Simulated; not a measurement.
# LaTl: one cell under several functionals

How much do pressure and electronic structure of LaTl hang on the functional? The cell is held and solved under PBEsol, r²SCAN, PBE. Some runs scale the volume too.

Method: DFT, scalar-relativistic, functionals as named in each step.

## 1. The starting structure

Symmetry: Pm-3m, No. 221, cubic system. Conventional cell: a = 3.972 Å, b = 3.972 Å, c = 3.972 Å, α = 90.00°, β = 90.00°, γ = 90.00°. La (site symmetry m-3m) has 8 Tl at 3.44 Å as nearest neighbours. Tl (site symmetry m-3m) is surrounded by 8 La at 3.44 Å.

Coordinates:

```cif
data_structure
_symmetry_space_group_name_H-M 'P 1'
_symmetry_Int_Tables_number 1
_cell_length_a 3.9724
_cell_length_b 3.9724
_cell_length_c 3.9724
_cell_angle_alpha 90.000
_cell_angle_beta 90.000
_cell_angle_gamma 90.000
_cell_volume 62.68
loop_
_atom_site_label
_atom_site_type_symbol
_atom_site_fract_x
_atom_site_fract_y
_atom_site_fract_z
_atom_site_occupancy
La1 La 0.00000 0.00000 0.00000 1
Tl1 Tl 0.50000 0.50000 0.50000 1
```

Atoms are numbered in the order of the input: La1, Tl2.

## 2. PBEsol, LAPW

Contents of input.yaml:

```yaml
crystal:
  lattice:
    - [3.97237799, 0.0, 0.0]
    - [0.0, 3.97237799, 0.0]
    - [0.0, 0.0, 3.97237799]
  atoms:
    - { symbol: La, position: [0.0, 0.0, 0.0] }
    - { symbol: Tl, position: [0.5, 0.5, 0.5] }
kpoints:
  mp_grid: { grid: [9, 9, 9] }
  band_path:
    path:
      - [0.0, 0.0, 0.0]
      - [0.0, 0.5, 0.0]
      - [0.5, 0.5, 0.0]
      - [0.0, 0.0, 0.0]
      - [0.5, 0.5, 0.5]
      - [0.0, 0.5, 0.0]
      - [0.5, 0.5, 0.5]
      - [0.5, 0.5, 0.0]
    npoints: 5
scf:
  occupations: { method: fermi_dirac, width: 0.08 }
hamiltonian:
  xc: pbesol
  pseudopotentials: { kind: all_electron, lapw: { basis_error: 0.001 } }
output:
  forces: true
  stress: true
  eigenvalues: true
```

The program printed (excerpt; [...] marks lines left out):

```text
LAPW: plane waves up to 6.283 Å⁻¹, error target 1.0e-3 eV per atom; small_component_spin mean_spin; La in spheres of 1.663 Å, 29 of its electrons in bands, Dirac shells []; Tl in spheres of 1.777 Å, 35 of its electrons in bands, Dirac shells []
[...]
Pseudopotentials: kind: all_electron
Pseudopotential: La, LAPW, valence charge 29, Koelling and Harmon's equation, gaussian nucleus
Pseudopotential: Tl, LAPW, valence charge 35, Koelling and Harmon's equation, gaussian nucleus
Functional definition: PBEsol
[...]
Crystal: 2 atoms, lattice volume = 62.683 Å³
Basis set: ecut = 150.41274204361875 eV, 251 PW (Γ), exchange–correlation at level 2
Bands: 39, of which v1, the nominal top of the filled ones, is band 32 counted from 1 (31 counted from 0)
Symmetry: 48 space group operations
Space group: Pm-3m (ITA 221), of the structure as read, at distance tolerance 4.0e-5 Å
k-points: 35 of 729
[...]
SCF iter   1: F=—  HF=-781648.277011 eV  |F-HF|=—  |Δ(HF+E_count)|=         —  Δρ=5.35e-3  dr2=1.98e-2  ethr=3.09e-5  ⟨swp⟩=3.1  Hψ=8917  notcnv=0
[...]
SCF iter  10: F=-781648.119054 eV  HF=-781648.119054 eV  |F-HF|=1.51e-9  |Δ(HF+E_count)|=   5.59e-8  Δρ=4.13e-6  dr2=1.43e-8  ethr=4.86e-10  ⟨swp⟩=2.1  Hψ=4375  notcnv=0
[...]
NSCF: frozen V_eff on 36 k-points
SCF converged after 10 iterations
Free energy (F): -781648.119054 eV
[...]
E sigma→0 (E₀):  -781648.101637 eV
Entropy (-TS):   -0.034834 eV (-17.417 meV/atom)
Fermi energy:    15.454357 eV
[...]
--- Forces (eV/Å), atoms counted from 1 ---
  atom   1  La    -0.00000000     0.00000000     0.00000000
  atom   2  Tl    -0.00000000    -0.00000000     0.00000000
[...]
--- Stress (GPa, compression-positive) ---
       -1.950773       0.000000       0.000000
        0.000000      -1.950773       0.000000
        0.000000       0.000000      -1.950773
  P = ⅓ Tr σ = -1.9508 GPa (-19.508 kbar)
--- Band table (eV; the first three rows and the last of 35) ---
[...]
```

Wall time 14 s (1 thread, shared host).

Read from it: pressure -1.95 GPa; no gap.

## 3. PBEsol, PAW

Edit input.yaml of step 2 so:

```diff
@@ -25,3 +25,3 @@
   xc: pbesol
-  pseudopotentials: { kind: all_electron, lapw: { basis_error: 0.001 } }
+  pseudopotentials: { kind: paw }
 output:
@@ -30 +30,2 @@
   eigenvalues: true
+  efg: { contact_densities: true }
```

The program printed (excerpt; [...] marks lines left out):

```text
La, Tl: output.efg is read without spin–orbit coupling, which moves field gradients at and beside such atoms by some per cent and up to a factor of two; PAW files take it under magnetization.noncollinear and magnetization.spin_orbit
[...]
Pseudopotentials: kind: paw
Pseudopotential: La, paw, valence charge 11, recommended cutoff 420 eV (normal)
Pseudopotential: Tl, paw, valence charge 13, recommended cutoff 420 eV (normal)
Functional definition: PBEsol
[...]
Crystal: 2 atoms, lattice volume = 62.683 Å³
Basis set: ecut = 420 eV, 1237 PW (Γ), exchange–correlation on 54×54×54 points (8 copies of the dense FFT grid, shifted against one another)
Bands: 16, of which v1, the nominal top of the filled ones, is band 12 counted from 1 (11 counted from 0)
Symmetry: 48 space group operations
Space group: Pm-3m (ITA 221), of the structure as read, at distance tolerance 4.0e-5 Å
k-points: 35 of 729
[...]
  atom   1  La     0.00000000    -0.00000000     0.00000000
  atom   2  Tl     0.00000000     0.00000000     0.00000000
[...]
--- Stress (GPa, compression-positive) ---
       -1.970425       0.000000       0.000000
       -0.000000      -1.970425      -0.000000
        0.000000      -0.000000      -1.970425
  P = ⅓ Tr σ = -1.9704 GPa (-19.704 kbar)
--- PAW observables at the nuclei: V_zz in 10²¹ V/m², potentials from the cell's mean, atoms counted from 1 ---
  atom   1  La V_zz =    +0.000000   η = 0.0000   by run symmetry: forbidden
            electrostatic potential = -9877.351863 V   contact ρ = 2244032.066146 e/Å³
  atom   2  Tl V_zz =    -0.000000   η = 0.0000   by run symmetry: forbidden
            electrostatic potential = -17135.687121 V   contact ρ = 15264351.351756 e/Å³
--- Band table (eV; the first three rows and the last of 35) ---
  k-point 0: bands = ["-21.7379", "-5.2133", "-5.2133", "-5.2133", "-0.0791", "-0.0791", "0.0529", "0.0529", "0.0529", "3.3503", "10.9962", "10.9962", "12.5829", "12.5829", "12.5829", "12.8352"]
[...]
```

Run time: 5.4 s. Hardware: 1 thread, shared host.

Result: pressure -1.97 GPa; no gap.

## 4. PBEsol, LAPW, volume × 1.04

Contents of input.yaml:

```yaml
crystal:
  lattice:
    - [4.0246521161, 0.0, 0.0]
    - [0.0, 4.0246521161, 0.0]
    - [0.0, 0.0, 4.0246521161]
  atoms:
    - { symbol: La, position: [0.0, 0.0, 0.0] }
    - { symbol: Tl, position: [0.5, 0.5, 0.5] }
kpoints:
  mp_grid: { grid: [9, 9, 9] }
scf:
  occupations: { method: fermi_dirac, width: 0.08 }
hamiltonian:
  xc: pbesol
  pseudopotentials: { kind: all_electron, lapw: { basis_error: 0.001 } }
output:
  forces: true
  stress: true
  eigenvalues: true
```

The program printed (excerpt; [...] marks lines left out):

```text
LAPW: plane waves up to 6.191 Å⁻¹, error target 1.0e-3 eV per atom; small_component_spin mean_spin; La in spheres of 1.687 Å, 29 of its electrons in bands, Dirac shells []; Tl in spheres of 1.798 Å, 35 of its electrons in bands, Dirac shells []
[...]
Pseudopotentials: kind: all_electron
Pseudopotential: La, LAPW, valence charge 29, Koelling and Harmon's equation, gaussian nucleus
Pseudopotential: Tl, LAPW, valence charge 35, Koelling and Harmon's equation, gaussian nucleus
Functional definition: PBEsol
[...]
Crystal: 2 atoms, lattice volume = 65.191 Å³
Basis set: ecut = 146.05036139966552 eV, 251 PW (Γ), exchange–correlation at level 2
Bands: 39, of which v1, the nominal top of the filled ones, is band 32 counted from 1 (31 counted from 0)
Symmetry: 48 space group operations
Space group: Pm-3m (ITA 221), of the structure as read, at distance tolerance 4.0e-5 Å
k-points: 35 of 729
[...]
SCF iter   1: F=—  HF=-781648.212238 eV  |F-HF|=—  |Δ(HF+E_count)|=         —  Δρ=4.85e-3  dr2=1.49e-2  ethr=2.31e-5  ⟨swp⟩=3.1  Hψ=8955  notcnv=0
[...]
SCF iter  10: F=-781648.075489 eV  HF=-781648.075489 eV  |F-HF|=1.75e-9  |Δ(HF+E_count)|=   5.89e-8  Δρ=4.96e-6  dr2=2.05e-8  ethr=3.74e-10  ⟨swp⟩=2.1  Hψ=4379  notcnv=0
[...]
SCF converged after 10 iterations
Free energy (F): -781648.075489 eV
[...]
E sigma→0 (E₀):  -781648.057895 eV
Entropy (-TS):   -0.035188 eV (-17.594 meV/atom)
Fermi energy:    14.773999 eV
[...]
--- Forces (eV/Å), atoms counted from 1 ---
  atom   1  La     0.00000000     0.00000000     0.00000000
  atom   2  Tl     0.00000000    -0.00000000     0.00000000
[...]
--- Stress (GPa, compression-positive) ---
       -3.555449      -0.000000       0.000000
       -0.000000      -3.555449      -0.000000
        0.000000      -0.000000      -3.555449
  P = ⅓ Tr σ = -3.5554 GPa (-35.554 kbar)
--- Band table (eV; the first three rows and the last of 35) ---
[...]
```

Wall time 10 s (1 thread, shared host).

Read from it: pressure -3.56 GPa; no gap.

## 5. PBEsol, PAW, volume × 1.04

Edit input.yaml of step 4 so:

```diff
@@ -14,3 +14,3 @@
   xc: pbesol
-  pseudopotentials: { kind: all_electron, lapw: { basis_error: 0.001 } }
+  pseudopotentials: { kind: paw }
 output:
@@ -19 +19,2 @@
   eigenvalues: true
+  efg: { contact_densities: true }
```

The program printed (excerpt; [...] marks lines left out):

```text
La, Tl: output.efg is read without spin–orbit coupling, which moves field gradients at and beside such atoms by some per cent and up to a factor of two; PAW files take it under magnetization.noncollinear and magnetization.spin_orbit
[...]
Pseudopotentials: kind: paw
Pseudopotential: La, paw, valence charge 11, recommended cutoff 420 eV (normal)
Pseudopotential: Tl, paw, valence charge 13, recommended cutoff 420 eV (normal)
Functional definition: PBEsol
[...]
Crystal: 2 atoms, lattice volume = 65.191 Å³
Basis set: ecut = 420 eV, 1309 PW (Γ), exchange–correlation on 54×54×54 points (8 copies of the dense FFT grid, shifted against one another)
Bands: 16, of which v1, the nominal top of the filled ones, is band 12 counted from 1 (11 counted from 0)
Symmetry: 48 space group operations
Space group: Pm-3m (ITA 221), of the structure as read, at distance tolerance 4.0e-5 Å
k-points: 35 of 729
[...]
  atom   1  La     0.00000000    -0.00000000     0.00000000
  atom   2  Tl     0.00000000     0.00000000     0.00000000
[...]
--- Stress (GPa, compression-positive) ---
       -3.571330       0.000000      -0.000000
       -0.000000      -3.571330       0.000000
        0.000000       0.000000      -3.571330
  P = ⅓ Tr σ = -3.5713 GPa (-35.713 kbar)
--- PAW observables at the nuclei: V_zz in 10²¹ V/m², potentials from the cell's mean, atoms counted from 1 ---
  atom   1  La V_zz =    -0.000000   η = 0.0000   by run symmetry: forbidden
            electrostatic potential = -9876.520424 V   contact ρ = 2244031.414915 e/Å³
  atom   2  Tl V_zz =    +0.000000   η = 0.0000   by run symmetry: forbidden
            electrostatic potential = -17135.016195 V   contact ρ = 15264350.931992 e/Å³
--- Band table (eV; the first three rows and the last of 35) ---
  k-point 0: bands = ["-22.3645", "-5.8453", "-5.8453", "-5.8453", "-0.5493", "-0.5493", "-0.4358", "-0.4358", "-0.4358", "2.9591", "10.4931", "10.4931", "11.9712", "11.9712", "11.9712", "12.2052"]
[...]
```

Run time: 4.4 s. Hardware: 1 thread, shared host.

Result: pressure -3.57 GPa; no gap.

## 6. r²SCAN, LAPW

Contents of input.yaml:

```yaml
crystal:
  lattice:
    - [3.97237799, 0.0, 0.0]
    - [0.0, 3.97237799, 0.0]
    - [0.0, 0.0, 3.97237799]
  atoms:
    - { symbol: La, position: [0.0, 0.0, 0.0] }
    - { symbol: Tl, position: [0.5, 0.5, 0.5] }
kpoints:
  mp_grid: { grid: [9, 9, 9] }
  band_path:
    path:
      - [0.0, 0.0, 0.0]
      - [0.0, 0.5, 0.0]
      - [0.5, 0.5, 0.0]
      - [0.0, 0.0, 0.0]
      - [0.5, 0.5, 0.5]
      - [0.0, 0.5, 0.0]
      - [0.5, 0.5, 0.5]
      - [0.5, 0.5, 0.0]
    npoints: 5
scf:
  occupations: { method: fermi_dirac, width: 0.08 }
hamiltonian:
  xc: r2scan
  pseudopotentials: { kind: all_electron, lapw: { basis_error: 0.001 } }
output:
  forces: true
  stress: true
  eigenvalues: true
```

The program printed (excerpt; [...] marks lines left out):

```text
LAPW: plane waves up to 6.286 Å⁻¹, error target 1.0e-3 eV per atom; small_component_spin mean_spin; La in spheres of 1.664 Å, 29 of its electrons in bands, Dirac shells []; Tl in spheres of 1.777 Å, 35 of its electrons in bands, Dirac shells []
[...]
Pseudopotentials: kind: all_electron
Pseudopotential: La, LAPW, valence charge 29, Koelling and Harmon's equation, gaussian nucleus
Pseudopotential: Tl, LAPW, valence charge 35, Koelling and Harmon's equation, gaussian nucleus
Functional definition: r2SCAN
[...]
Crystal: 2 atoms, lattice volume = 62.683 Å³
Basis set: ecut = 150.52358611922634 eV, 251 PW (Γ), exchange–correlation at level 3
Bands: 39, of which v1, the nominal top of the filled ones, is band 32 counted from 1 (31 counted from 0)
Symmetry: 48 space group operations
Space group: Pm-3m (ITA 221), of the structure as read, at distance tolerance 4.0e-5 Å
k-points: 35 of 729
[...]
the basis was enlarged: its passes take 1.4 MiB over the memory plan, 1 of 1 planned eigensolver slots
[...]
SCF iter  10: F=-781979.558753 eV  HF=-781979.558753 eV  |F-HF|=7.40e-8  |Δ(HF+E_count)|=   6.69e-7  Δρ=8.60e-6  dr2=3.69e-8  dr2_τ=8.80e-8  ethr=5.06e-10  ⟨swp⟩=3.0  Hψ=4499  notcnv=0
[...]
NSCF: frozen V_eff on 36 k-points
SCF converged after 10 iterations
Free energy (F): -781979.558753 eV
[...]
E sigma→0 (E₀):  -781979.543591 eV
Entropy (-TS):   -0.030323 eV (-15.161 meV/atom)
Fermi energy:    15.702686 eV
[...]
--- Forces (eV/Å), atoms counted from 1 ---
  atom   1  La    -0.00000000     0.00000000     0.00000000
  atom   2  Tl     0.00000000    -0.00000000     0.00000000
[...]
--- Stress (GPa, compression-positive) ---
        0.235273       0.000000       0.000000
        0.000000       0.235273       0.000000
        0.000000       0.000000       0.235273
  P = ⅓ Tr σ = 0.2353 GPa (2.353 kbar)
--- Band table (eV; the first three rows and the last of 35) ---
[...]
```

Run time: 17 s. Hardware: 1 thread, shared host.

Result: pressure 0.24 GPa; no gap.

[end of part 1 of 2]
